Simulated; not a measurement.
# CoNH2 (triplet): B2PLYP, RPA-PBE over vertical spin and charge gaps, def2-SVP

How well do these functionals follow the top wave-function level for CoNH2 (triplet) over vertical spin and charge gaps?

Method: def2-SVP, all electrons in the functionals, frozen cores in the correlation of double hybrids and RPA; program: unnamed code, Gaussian basis.

Plan: B2PLYP, RPA-PBE, at charge 0, triplet; charge 0, singlet; charge 0, quintet; charge 1, doublet; charge 1, quartet.

7 further runs of the same task are left out: 1 for a known fault of the program, 6 set aside as unsound or not needed.

## Step 1: The system

The geometry is a PBE0/def2-TZVP stationary point (not a proven minimum).

4 atoms, charge 0, spin multiplicity 3.

Atoms are counted from 1 here; the program's logs count them from 0.

Bond lengths: Co1–N2 1.809 Å, N2–H3 1.016 Å, N2–H4 1.016 Å. Angles: Co1–N2–H3 113.0°, Co1–N2–H4 113.0°, H3–N2–H4 107.3°.

No dispersion term is added.

The geometry shown and the zero of energy belong to the point charge 0, triplet. The yardstick, UCCSD(T), and other wave-function levels (R restricted, U unrestricted, valence and pair active spaces) come from earlier runs.

## Step 2: B2PLYP, charge 0, triplet

The input, in.yaml:

```yaml
crystal:
  periodic: [false, false, false]
  atoms:
    - {symbol: Co, position_ang: [0.013480, 0.000000, 0.397234]}
    - {symbol: N, position_ang: [-0.103163, 0.000000, -1.407503]}
    - {symbol: H, position_ang: [0.322715, 0.818154, -1.833327]}
    - {symbol: H, position_ang: [0.322715, -0.818154, -1.833327]}
basis:
  gaussian: {orbitals: def2-SVP}
magnetization: {spin_polarized: true, initial_magnetization: 2}
hamiltonian: {xc: {name: B2PLYP}}
correlation: {electrons: outside_noble_gas}
```

Run with:

```sh
dft run in.yaml --threads 1 --pin off --events-out ev --progress --plain --max-ram 4096MiB --backend cpu
```

Output:

```text
Functional definition: B2PLYP
  name "B2PLYP"
  cite "Grimme, J. Chem. Phys. 124, 034108 (2006) doi:10.1063/1.2148954"
  cite "Becke, Phys. Rev. A 38, 3098 (1988) doi:10.1103/PhysRevA.38.3098"
  cite "Lee, Yang & Parr, Phys. Rev. B 37, 785 (1988) doi:10.1103/PhysRevB.37.785"
  parameter a = 0.53
  parameter c = 0.27
  exchange = (1 - a)*b88_x + a*exact_x
  correlation = (1 - c)*lyp_c + c*(mp2_os + mp2_ss)
582 factors; integrals over basis functions are off by at most 8.6e-4 eV
mean field evaluation 1: about -39116.6361 eV, gradient 5.1e1 eV
mean field evaluation 2: about -39116.7010 eV, gradient 5.1e1 eV
mean field evaluation 4: about -39122.5898 eV, gradient 2.9e1 eV
mean field evaluation 8: about -39126.8436 eV, gradient 1.9e0 eV
mean field evaluation 16: about -39128.4408 eV, gradient 8.7e-1 eV
mean field evaluation 32: about -39128.6204 eV, gradient 1.5e-1 eV
mean field evaluation 64: about -39128.4819 eV, gradient 7.0e-1 eV
mean field evaluation 96: about -39128.6178 eV, gradient 3.3e-2 eV
mean field evaluation 128: about -39128.4975 eV, gradient 7.2e-1 eV
mean field -39128.62049248 eV, -1437.9502807672 hartree, gradient 2.3e-8 eV, S^2 2.755441; 9 other end points of the search recorded, 0 dependent functions left out
10 core orbitals not correlated: weight in the atoms' cores, before any rotation towards them, 1.000 or more for the frozen orbitals, at most 0.000 for the correlated occupied ones
reference -39128.62062407 eV, -1437.9502856028 hartree; 9, 7 occupied and 36, 38 virtual orbitals, 582 factors
second order -11.81181390 eV of doubles, -0.00000000 eV of singles
Total energy: -39131.80981382 eV, -1438.0674861645 hartree
```

Wall time 24 s (1 thread of AMD EPYC 7R13, shared host).

From the report: ⟨S²⟩ of the determinant 2.755 (pure triplet: 2.00). The determinant is far from a pure spin state, so its energy mixes those of several spin states (harmless only where they are near-degenerate, as at dissociation).

## Step 3: B2PLYP, charge 0, singlet

in.yaml: that of step 2 with these lines changed.

```diff
@@ -9,3 +9,3 @@
   gaussian: {orbitals: def2-SVP}
-magnetization: {spin_polarized: true, initial_magnetization: 2}
+magnetization: {spin_polarized: true, initial_magnetization: 0}
 hamiltonian: {xc: {name: B2PLYP}}
```

Same command.

Output:

```text
Functional definition: B2PLYP
  name "B2PLYP"
  cite "Grimme, J. Chem. Phys. 124, 034108 (2006) doi:10.1063/1.2148954"
  cite "Becke, Phys. Rev. A 38, 3098 (1988) doi:10.1103/PhysRevA.38.3098"
  cite "Lee, Yang & Parr, Phys. Rev. B 37, 785 (1988) doi:10.1103/PhysRevB.37.785"
  parameter a = 0.53
  parameter c = 0.27
  exchange = (1 - a)*b88_x + a*exact_x
  correlation = (1 - c)*lyp_c + c*(mp2_os + mp2_ss)
582 factors; integrals over basis functions are off by at most 8.6e-4 eV
mean field evaluation 1: about -39112.8703 eV, gradient 5.8e1 eV
mean field evaluation 2: about -39112.9301 eV, gradient 5.8e1 eV
mean field evaluation 4: about -39119.3702 eV, gradient 3.4e1 eV
mean field evaluation 8: about -39124.8183 eV, gradient 1.4e0 eV
mean field evaluation 16: about -39126.8270 eV, gradient 7.6e0 eV
mean field evaluation 32: about -39127.4299 eV, gradient 4.2e-2 eV
mean field evaluation 64: about -39125.5151 eV, gradient 5.7e-2 eV
mean field evaluation 96: about -39127.4051 eV, gradient 7.4e-1 eV
mean field evaluation 128: about -39127.2226 eV, gradient 4.4e0 eV
mean field evaluation 160: about -39127.3666 eV, gradient 2.7e-1 eV
mean field evaluation 192: about -39127.0655 eV, gradient 7.4e-1 eV
mean field evaluation 224: about -39127.3330 eV, gradient 4.8e-1 eV
mean field evaluation 256: about -39031.0631 eV, gradient 1.1e2 eV
mean field -39127.43275557 eV, -1437.9066322409 hartree, gradient 7.9e-9 eV, S^2 1.692327; 12 other end points of the search recorded, 0 dependent functions left out
10 core orbitals not correlated: weight in the atoms' cores, before any rotation towards them, 1.000 or more for the frozen orbitals, at most 0.000 for the correlated occupied ones
reference -39127.43288802 eV, -1437.9066371080 hartree; 8, 8 occupied and 37, 37 virtual orbitals, 582 factors
second order -12.46553186 eV of doubles, -0.00000000 eV of singles
Total energy: -39130.79858162 eV, -1438.0303240665 hartree
```

Wall time 49 s (1 thread of AMD EPYC 7R13, shared host).

From the report: ⟨S²⟩ of the determinant 1.692 (pure singlet: 0.00). The determinant is far from a pure spin state, so its energy mixes those of several spin states (harmless only where they are near-degenerate, as at dissociation).

From charge 0, triplet: +23.3 kcal/mol.

## Step 4: B2PLYP, charge 0, quintet

in.yaml: that of step 3 with these lines changed.

```diff
@@ -9,3 +9,3 @@
   gaussian: {orbitals: def2-SVP}
-magnetization: {spin_polarized: true, initial_magnetization: 0}
+magnetization: {spin_polarized: true, initial_magnetization: 4}
 hamiltonian: {xc: {name: B2PLYP}}
```

The command is unchanged.

Output:

```text
Functional definition: B2PLYP
  name "B2PLYP"
  cite "Grimme, J. Chem. Phys. 124, 034108 (2006) doi:10.1063/1.2148954"
  cite "Becke, Phys. Rev. A 38, 3098 (1988) doi:10.1103/PhysRevA.38.3098"
  cite "Lee, Yang & Parr, Phys. Rev. B 37, 785 (1988) doi:10.1103/PhysRevB.37.785"
  parameter a = 0.53
  parameter c = 0.27
  exchange = (1 - a)*b88_x + a*exact_x
  correlation = (1 - c)*lyp_c + c*(mp2_os + mp2_ss)
582 factors; integrals over basis functions are off by at most 8.6e-4 eV
mean field evaluation 1: about -39123.9829 eV, gradient 3.0e1 eV
mean field evaluation 2: about -39124.0696 eV, gradient 3.0e1 eV
mean field evaluation 4: about -39128.1463 eV, gradient 4.6e0 eV
mean field evaluation 8: about -39128.3191 eV, gradient 3.4e-1 eV
mean field evaluation 16: about -39128.3222 eV, gradient 2.6e-4 eV
mean field evaluation 32: about -39128.5179 eV, gradient 5.6e-2 eV
mean field evaluation 64: about -39128.5014 eV, gradient 1.0e-1 eV
mean field evaluation 96: about -39128.5196 eV, gradient 4.4e-1 eV
mean field evaluation 128: about -39128.5199 eV, gradient 1.1e-1 eV
mean field -39128.51999605 eV, -1437.9465875914 hartree, gradient 5.6e-6 eV, S^2 6.003587; 9 other end points of the search recorded, 0 dependent functions left out
10 core orbitals not correlated: weight in the atoms' cores, before any rotation towards them, 1.000 or more for the frozen orbitals, at most 0.000 for the correlated occupied ones
reference -39128.52012906 eV, -1437.9465924794 hartree; 10, 6 occupied and 35, 39 virtual orbitals, 582 factors
second order -11.08989226 eV of doubles, -0.00000000 eV of singles
Total energy: -39131.51439997 eV, -1438.0566299057 hartree
```

Run time: 20 s. Hardware: 1 thread of AMD EPYC 7R13, shared host.

From the report: ⟨S²⟩ of the determinant 6.004 (pure quintet: 6.00).

From charge 0, triplet: +6.8 kcal/mol.

## Step 5: B2PLYP, charge 1, doublet

in.yaml: that of step 4 with these lines changed.

```diff
@@ -9,3 +9,4 @@
   gaussian: {orbitals: def2-SVP}
-magnetization: {spin_polarized: true, initial_magnetization: 4}
+total_charge: 1
+magnetization: {spin_polarized: true, initial_magnetization: 1}
 hamiltonian: {xc: {name: B2PLYP}}
```

Same command.

Output:

```text
Functional definition: B2PLYP
  name "B2PLYP"
  cite "Grimme, J. Chem. Phys. 124, 034108 (2006) doi:10.1063/1.2148954"
  cite "Becke, Phys. Rev. A 38, 3098 (1988) doi:10.1103/PhysRevA.38.3098"
  cite "Lee, Yang & Parr, Phys. Rev. B 37, 785 (1988) doi:10.1103/PhysRevB.37.785"
  parameter a = 0.53
  parameter c = 0.27
  exchange = (1 - a)*b88_x + a*exact_x
  correlation = (1 - c)*lyp_c + c*(mp2_os + mp2_ss)
582 factors; integrals over basis functions are off by at most 8.6e-4 eV
mean field evaluation 1: about -39074.2861 eV, gradient 1.1e2 eV
mean field evaluation 2: about -39074.3541 eV, gradient 1.1e2 eV
mean field evaluation 4: about -39067.8949 eV, gradient 1.1e2 eV
mean field evaluation 8: about -39117.3156 eV, gradient 2.1e1 eV
mean field evaluation 16: about -39119.6884 eV, gradient 1.4e0 eV
mean field evaluation 32: about -39120.9335 eV, gradient 3.0e-1 eV
mean field evaluation 64: about -39120.9434 eV, gradient 6.9e-6 eV
mean field evaluation 96: about -39116.4673 eV, gradient 2.0e1 eV
mean field evaluation 128: about -39120.9337 eV, gradient 1.0e-4 eV
mean field evaluation 160: about -39120.8475 eV, gradient 1.0e-1 eV
mean field evaluation 192: about -39119.7593 eV, gradient 7.7e-1 eV
mean field evaluation 224: about -39120.9341 eV, gradient 1.5e-1 eV
mean field evaluation 256: about -39120.9198 eV, gradient 1.6e-1 eV
mean field evaluation 288: about -39120.3416 eV, gradient 1.9e0 eV
mean field evaluation 320: about -39120.9389 eV, gradient 1.6e0 eV
mean field evaluation 352: about -39120.8831 eV, gradient 3.2e-1 eV
mean field evaluation 384: about -39120.8665 eV, gradient 1.1e0 eV
mean field evaluation 416: about -39062.2920 eV, gradient 7.3e1 eV
mean field -39120.94341130 eV, -1437.6681532374 hartree, gradient 5.2e-9 eV, S^2 1.770345; 15 other end points of the search recorded, 0 dependent functions left out
10 core orbitals not correlated: weight in the atoms' cores, before any rotation towards them, 1.000 or more for the frozen orbitals, at most 0.000 for the correlated occupied ones
reference -39120.94352674 eV, -1437.6681574798 hartree; 8, 7 occupied and 37, 38 virtual orbitals, 582 factors
second order -12.45486043 eV of doubles, -0.00000000 eV of singles
Total energy: -39124.30633906 eV, -1437.7917385530 hartree
```

It took 58 s on 1 thread of AMD EPYC 7R13, shared host.

From the report: ⟨S²⟩ of the determinant 1.770 (pure doublet: 0.75). The determinant is far from a pure spin state, so its energy mixes those of several spin states (harmless only where they are near-degenerate, as at dissociation).

From charge 0, triplet: +173.0 kcal/mol.

## Step 6: B2PLYP, charge 1, quartet

in.yaml: that of step 5 with these lines changed.

```diff
@@ -10,3 +10,3 @@
 total_charge: 1
-magnetization: {spin_polarized: true, initial_magnetization: 1}
+magnetization: {spin_polarized: true, initial_magnetization: 3}
 hamiltonian: {xc: {name: B2PLYP}}
```

Same command.

Output:

```text
Functional definition: B2PLYP
  name "B2PLYP"
  cite "Grimme, J. Chem. Phys. 124, 034108 (2006) doi:10.1063/1.2148954"
  cite "Becke, Phys. Rev. A 38, 3098 (1988) doi:10.1103/PhysRevA.38.3098"
  cite "Lee, Yang & Parr, Phys. Rev. B 37, 785 (1988) doi:10.1103/PhysRevB.37.785"
  parameter a = 0.53
  parameter c = 0.27
  exchange = (1 - a)*b88_x + a*exact_x
  correlation = (1 - c)*lyp_c + c*(mp2_os + mp2_ss)
582 factors; integrals over basis functions are off by at most 8.6e-4 eV
mean field evaluation 1: about -39101.0499 eV, gradient 7.5e1 eV
mean field evaluation 2: about -39101.1333 eV, gradient 7.5e1 eV
mean field evaluation 4: about -39108.9098 eV, gradient 5.2e1 eV
mean field evaluation 8: about -39120.6003 eV, gradient 3.1e0 eV
mean field evaluation 16: about -39121.3510 eV, gradient 1.8e0 eV
mean field evaluation 32: about -39121.7221 eV, gradient 2.0e0 eV
mean field evaluation 64: about -39121.7309 eV, gradient 6.0e-2 eV
mean field evaluation 96: about -39054.4641 eV, gradient 4.4e1 eV
mean field evaluation 128: about -39121.6578 eV, gradient 3.7e-1 eV
mean field -39121.73191062 eV, -1437.6971300531 hartree, gradient 2.6e-6 eV, S^2 3.765179; 7 other end points of the search recorded, 0 dependent functions left out
10 core orbitals not correlated: weight in the atoms' cores, before any rotation towards them, 1.000 or more for the frozen orbitals, at most 0.000 for the correlated occupied ones
reference -39121.73202877 eV, -1437.6971343950 hartree; 9, 6 occupied and 36, 39 virtual orbitals, 582 factors
second order -11.95830701 eV of doubles, -0.00000000 eV of singles
Total energy: -39124.96077167 eV, -1437.8157885078 hartree
```

Wall time 16 s (1 thread of AMD EPYC 7R13, shared host).

From the report: ⟨S²⟩ of the determinant 3.765 (pure quartet: 3.75).

From charge 0, triplet: +157.9 kcal/mol.

## Step 7: RPA-PBE, charge 0, triplet

in.yaml: that of step 6 with these lines changed.

```diff
@@ -9,5 +9,4 @@
   gaussian: {orbitals: def2-SVP}
-total_charge: 1
-magnetization: {spin_polarized: true, initial_magnetization: 3}
-hamiltonian: {xc: {name: B2PLYP}}
-correlation: {electrons: outside_noble_gas}
+magnetization: {spin_polarized: true, initial_magnetization: 2}
+hamiltonian: {xc: {name: PBE}}
+correlation: {method: rpa, electrons: outside_noble_gas}
```

Same command.

Output:

```text
Functional definition: PBE
  name "PBE"
  cite "Perdew, Burke & Ernzerhof, Phys. Rev. Lett. 77, 3865 (1996) doi:10.1103/PhysRevLett.77.3865"
  parent pbe
  parameter kappa = 0.804
  parameter beta = 0.06672455060314922
  exchange = pbe_x(kappa = kappa, mu = beta*pi^2/3)
  correlation = pbe_c(beta = beta)
582 factors; integrals over basis functions are off by at most 8.6e-4 eV
mean field evaluation 1: about -39118.8211 eV, gradient 5.9e1 eV
mean field evaluation 2: about -39118.8188 eV, gradient 5.9e1 eV
mean field evaluation 4: about -39027.5020 eV, gradient 1.5e2 eV
mean field evaluation 8: about -39133.6406 eV, gradient 2.6e0 eV
mean field evaluation 16: about -39133.7639 eV, gradient 2.2e-1 eV
mean field evaluation 32: about -39118.8211 eV, gradient 5.9e1 eV
mean field evaluation 64: about -39133.2401 eV, gradient 2.2e-2 eV
mean field evaluation 96: about -39133.7751 eV, gradient 1.2e-4 eV
mean field evaluation 128: about -39133.7748 eV, gradient 3.3e-2 eV
mean field evaluation 160: about -39132.7663 eV, gradient 8.6e0 eV
mean field evaluation 192: about -39133.7714 eV, gradient 2.8e-2 eV
mean field evaluation 224: about -39131.9834 eV, gradient 3.0e0 eV
mean field -39133.77509215 eV, -1438.1397088111 hartree, gradient 1.3e-6 eV, S^2 2.139079; 12 other end points of the search recorded, 0 dependent functions left out
10 core orbitals not correlated: weight in the atoms' cores, before any rotation towards them, 1.000 or more for the frozen orbitals, at most 0.000 for the correlated occupied ones
reference -39092.89591247 eV, -1436.6374266666 hartree; 9, 7 occupied and 36, 38 virtual orbitals, 582 factors
Total energy: -39110.16953507 eV, -1437.2722205887 hartree
```

It took 25 s on 1 thread of AMD EPYC 7R13, shared host.

From the report: ⟨S²⟩ of the determinant 2.139 (pure triplet: 2.00).

## Step 8: RPA-PBE, charge 0, singlet

in.yaml: that of step 7 with these lines changed.

```diff
@@ -9,3 +9,3 @@
   gaussian: {orbitals: def2-SVP}
-magnetization: {spin_polarized: true, initial_magnetization: 2}
+magnetization: {spin_polarized: true, initial_magnetization: 0}
 hamiltonian: {xc: {name: PBE}}
```

The command is unchanged.

Output:

```text
Functional definition: PBE
  name "PBE"
  cite "Perdew, Burke & Ernzerhof, Phys. Rev. Lett. 77, 3865 (1996) doi:10.1103/PhysRevLett.77.3865"
  parent pbe
  parameter kappa = 0.804
  parameter beta = 0.06672455060314922
  exchange = pbe_x(kappa = kappa, mu = beta*pi^2/3)
  correlation = pbe_c(beta = beta)
582 factors; integrals over basis functions are off by at most 8.6e-4 eV
mean field evaluation 1: about -39116.6212 eV, gradient 6.1e1 eV
mean field evaluation 2: about -39116.6180 eV, gradient 6.1e1 eV
mean field evaluation 4: about -39012.3789 eV, gradient 1.6e2 eV
mean field evaluation 8: about -39130.5303 eV, gradient 5.1e0 eV
mean field evaluation 16: about -39131.9116 eV, gradient 3.9e-3 eV
mean field evaluation 32: about -39133.1684 eV, gradient 2.0e-6 eV
mean field evaluation 64: about -39133.1391 eV, gradient 3.6e-1 eV
mean field evaluation 96: about -39133.1684 eV, gradient 2.2e-6 eV
mean field evaluation 128: about -39130.4884 eV, gradient 1.4e1 eV
mean field evaluation 160: about -39133.1684 eV, gradient 5.7e-2 eV
mean field evaluation 192: about -39131.5538 eV, gradient 5.4e0 eV
mean field evaluation 224: about -39133.1433 eV, gradient 1.9e-1 eV
mean field evaluation 256: about -39133.1683 eV, gradient 6.8e-3 eV
mean field evaluation 288: about -39060.4726 eV, gradient 9.0e1 eV
mean field evaluation 320: about -39133.1682 eV, gradient 3.8e-2 eV
mean field -39133.16838421 eV, -1438.1174127055 hartree, gradient 1.2e-8 eV, S^2 1.034956; 13 other end points of the search recorded, 0 dependent functions left out
10 core orbitals not correlated: weight in the atoms' cores, before any rotation towards them, 1.000 or more for the frozen orbitals, at most 0.000 for the correlated occupied ones
reference -39091.09426246 eV, -1436.5712172502 hartree; 8, 8 occupied and 37, 37 virtual orbitals, 582 factors
Total energy: -39109.48043969 eV, -1437.2468968006 hartree
```

Run time: 29 s. Hardware: 1 thread of AMD EPYC 7R13, shared host.

From the report: ⟨S²⟩ of the determinant 1.035 (pure singlet: 0.00). The determinant is far from a pure spin state, so its energy mixes those of several spin states (harmless only where they are near-degenerate, as at dissociation).

From charge 0, triplet: +15.9 kcal/mol.

## Step 9: RPA-PBE, charge 0, quintet

in.yaml: that of step 8 with these lines changed.

```diff
@@ -9,3 +9,3 @@
   gaussian: {orbitals: def2-SVP}
-magnetization: {spin_polarized: true, initial_magnetization: 0}
+magnetization: {spin_polarized: true, initial_magnetization: 4}
 hamiltonian: {xc: {name: PBE}}
```

Same command.

Output:

```text
Functional definition: PBE
  name "PBE"
  cite "Perdew, Burke & Ernzerhof, Phys. Rev. Lett. 77, 3865 (1996) doi:10.1103/PhysRevLett.77.3865"
  parent pbe
  parameter kappa = 0.804
  parameter beta = 0.06672455060314922
  exchange = pbe_x(kappa = kappa, mu = beta*pi^2/3)
  correlation = pbe_c(beta = beta)
582 factors; integrals over basis functions are off by at most 8.6e-4 eV
mean field evaluation 1: about -39124.5284 eV, gradient 4.5e1 eV
mean field evaluation 2: about -39124.5243 eV, gradient 4.5e1 eV
mean field evaluation 4: about -39117.1985 eV, gradient 6.0e1 eV
mean field evaluation 8: about -39133.0535 eV, gradient 1.8e-1 eV
mean field evaluation 16: about -39133.0521 eV, gradient 4.7e-4 eV
mean field evaluation 32: about -39133.1339 eV, gradient 2.0e-2 eV
mean field evaluation 64: about -39131.1344 eV, gradient 1.6e1 eV
mean field evaluation 96: about -39133.0882 eV, gradient 1.4e0 eV
mean field evaluation 128: about -39132.9804 eV, gradient 2.2e0 eV
mean field evaluation 160: about -39132.9655 eV, gradient 5.2e0 eV
mean field evaluation 192: about -39132.6159 eV, gradient 4.1e0 eV
mean field evaluation 224: about -39133.1327 eV, gradient 2.4e-1 eV
mean field -39133.13386921 eV, -1438.1161443028 hartree, gradient 3.5e-8 eV, S^2 6.001903; 16 other end points of the search recorded, 0 dependent functions left out
10 core orbitals not correlated: weight in the atoms' cores, before any rotation towards them, 1.000 or more for the frozen orbitals, at most 0.000 for the correlated occupied ones
reference -39094.01158759 eV, -1436.6784269712 hartree; 10, 6 occupied and 35, 39 virtual orbitals, 582 factors
Total energy: -39109.85652203 eV, -1437.2607175716 hartree
```

Wall time 23 s (1 thread of AMD EPYC 7R13, shared host).

From the report: ⟨S²⟩ of the determinant 6.002 (pure quintet: 6.00).

From charge 0, triplet: +7.2 kcal/mol.

[end of part 1 of 2]
